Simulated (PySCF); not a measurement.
# SnCl2 (SMILES [Cl][Sn][Cl]): M06-2X/STO-3G

What is the vertical singlet–triplet gap of SnCl2 at M06-2X/STO-3G? Input form: a Python script.

Program for the calculation: PySCF 2.14.0.

12 further runs of the same task are left out: 3 that didn't finish, 9 set aside as unsound or not needed.

## (1) Starting point

SnCl2: 3 atoms, total charge 0, spin state singlet. As SMILES, `[Cl][Sn][Cl]`. The shape is that of a PBE0-D4/def2-TZVP optimisation.

Bond lengths: Cl1–Sn2 2.363 Å, Sn2–Cl3 2.363 Å. Angles: Cl1–Sn2–Cl3 98.4°.

## (2) A single-point energy at M06-2X/STO-3G

File job.py:

```python
from pyscf import gto, dft

system = gto.M(
    atom='''
Cl       1.154200       1.220700       0.756000
Sn      -0.796900       0.518900      -0.376600
Cl      -0.368200      -1.804500      -0.392600
''',
    verbose=4,
    charge=0,
    max_memory=1860,
    basis='sto-3g',
)

ks = dft.RKS(system, xc='m06-2x')
ks.conv_tol = 1e-10
ks.grids.level = 5
ks.kernel()
if not ks.converged:
    ks = ks.newton().run(ks.mo_coeff, ks.mo_occ)

e_tot = ks.e_tot
print(f'total energy: {e_tot:.8f} hartree')
```

Launch:

```
$ OMP_NUM_THREADS=1 python job.py
```

What it wrote:

```text
PySCF version 2.14.0

[INPUT] num. atoms = 3
[INPUT] num. electrons = 84
[INPUT] charge = 0
[INPUT] spin (= nelec alpha-beta = 2S) = 0
[INPUT] symmetry False subgroup None
[INPUT] Mole.unit = angstrom
[INPUT] Symbol           X                Y                Z      unit          X                Y                Z       unit  Magmom
[INPUT]  1 Cl     1.154200000000   1.220700000000   0.756000000000 AA    2.181121892973   2.306788680257   1.428632950171 Bohr   0.0
[INPUT]  2 Sn    -0.796900000000   0.518900000000  -0.376600000000 AA   -1.505922748666   0.980578886037  -0.711670858511 Bohr   0.0
[INPUT]  3 Cl    -0.368200000000  -1.804500000000  -0.392600000000 AA   -0.695797159065  -3.410010791778  -0.741906476504 Bohr   0.0

nuclear repulsion = 423.522351831536
number of shells = 21
number of NR pGTOs = 135
number of NR cGTOs = 45
basis = sto-3g
ecp = {}

******** <class 'pyscf.dft.rks.RKS'> ********
method = RKS
initial guess = minao
damping factor = 0
level_shift factor = 0
DIIS = <class 'pyscf.scf.diis.CDIIS'>
diis_start_cycle = 1
diis_space = 8
diis_damp = 0
SCF conv_tol = 1e-10
SCF conv_tol_grad = None
SCF max_cycles = 50
direct_scf = True
direct_scf_tol = 1e-13
XC library pyscf.dft.libxc version 7.0.0
    S. Lehtola, C. Steigemann, M. J.T. Oliveira, and M. A.L. Marques.,  SoftwareX 7, 1–5 (2018)
XC functionals = m06-2x
    Y. Zhao and D. G. Truhlar.,  Theor. Chem. Acc. 120, 215 (2008)
    Y. Zhao and D. G. Truhlar.,  Theor. Chem. Acc. 120, 215 (2008)
radial grids:
    Treutler-Ahlrichs [JCP 102, 346 (1995); DOI:10.1063/1.469408] (M4) radial grids

becke partition: Becke, JCP 88, 2547 (1988); DOI:10.1063/1.454033
pruning grids: <function nwchem_prune>
grids dens level: 5
symmetrized grids: False
atomic radii adjust function: <function treutler_atomic_radii_adjust>
small_rho_cutoff = 0
Set gradient conv threshold to 1e-05
Initial guess from minao.
tot grids = 133104
init E= -6858.78198431948
  HOMO = -0.578571861120718  LUMO = -0.412358090290246  gap/eV = 4.52291
cycle= 1 E= -6876.03897972909  delta_E= -17.3  |g|= 0.218  |ddm|= 2.27
  HOMO = -0.225437249899991  LUMO = -0.00511362357920256  gap/eV = 5.99531
cycle= 2 E= -6876.04791379173  delta_E= -0.00893  |g|= 0.0293  |ddm|= 0.308
  HOMO = -0.21915610404816  LUMO = 0.00559573120556708  gap/eV = 6.11581
cycle= 3 E= -6876.04831171328  delta_E= -0.000398  |g|= 0.0149  |ddm|= 0.122
  HOMO = -0.222228262217796  LUMO = 0.00114750466339167  gap/eV = 6.07836
cycle= 4 E= -6876.04847144952  delta_E= -0.00016  |g|= 0.000853  |ddm|= 0.0458
  HOMO = -0.22218280817656  LUMO = 0.0012513013987189  gap/eV = 6.07995
cycle= 5 E= -6876.04847202359  delta_E= -5.74e-07  |g|= 3.65e-05  |ddm|= 0.00303
  HOMO = -0.22218664745351  LUMO = 0.00124643415730577  gap/eV = 6.07992
cycle= 6 E= -6876.04847202511  delta_E= -1.52e-09  |g|= 5.99e-06  |ddm|= 0.000166
  HOMO = -0.222186718272504  LUMO = 0.00124637815946804  gap/eV = 6.07992
cycle= 7 E= -6876.04847202515  delta_E= -4.18e-11  |g|= 4.43e-07  |ddm|= 3.04e-05
  HOMO = -0.222186736687673  LUMO = 0.0012463059199104  gap/eV = 6.07992
Extra cycle  E= -6876.04847202514  delta_E= 1.18e-11  |g|= 1.4e-07  |ddm|= 2.05e-06
converged SCF energy = -6876.04847202514
total energy: -6876.04847203 hartree
```

Wall time 3.3 s (1 thread of AMD EPYC 9R45 (Zen 5), shared host); peak memory 0.31 GiB.

## (3) The triplet

File job.py:

```python
from pyscf import gto, dft

mol = gto.Mole()
mol.atom = [
    ('Cl', (1.154200, 1.220700, 0.756000)),
    ('Sn', (-0.796900, 0.518900, -0.376600)),
    ('Cl', (-0.368200, -1.804500, -0.392600)),
]
mol.verbose = 3
mol.charge = 0
mol.max_memory = 1860
mol.spin = 2
mol.basis = 'sto-3g'
mol.build()

mf = dft.UKS(mol)
mf.xc = 'm06-2x'
mf.grids.level = 5
mf.conv_tol = 1e-10
mf.kernel()
if not mf.converged:
    mf = mf.newton().run(mf.mo_coeff, mf.mo_occ)

energy = mf.e_tot
print('Final energy', energy)
```

Launch:

```
$ OMP_NUM_THREADS=1 python job.py
```

What it wrote:

```text
WARN: HOMO -0.412358090290243 >= LUMO -0.578571861120686

converged SCF energy = -6875.97798372732  <S^2> = 2.0028837  2S+1 = 3.0019218
Final energy -6875.977983727318
```

Run time: 5.4 s. Hardware: 1 thread of AMD EPYC 9R45 (Zen 5), shared host; peak memory 0.32 GiB.

## (4) What came out

At M06-2X/STO-3G:

| quantity | value |
| --- | --- |
| singlet: total energy | -6876.04847 Eh |
| singlet: dipole moment | 3.31 D |
| singlet: HOMO energy | -6.05 eV |
| singlet: LUMO energy | 0.03 eV |
| singlet: HOMO–LUMO gap | 6.08 eV |
| triplet: total energy | -6875.97798 Eh |
| triplet: dipole moment | 4.96 D |
| triplet: HOMO energy (highest over α and β) | -3.95 eV |
| triplet: LUMO energy (lowest over α and β) | -1.85 eV |
| triplet: ⟨S²⟩ | 2.003 |
| vertical energy of the triplet above the singlet | 1.918 eV |

At this shape the triplet lies 1.92 eV (44 kcal/mol) above the singlet. In a minimal basis such a difference can be off by several eV, whatever the method. Mulliken charges (singlet) run from -0.39 on Cl1 to +0.77 on Sn2; they depend strongly on the basis. Relativity is left out (singlet) although the molecule holds a heavy atom. Relativity is left out (triplet) although the molecule holds a heavy atom.
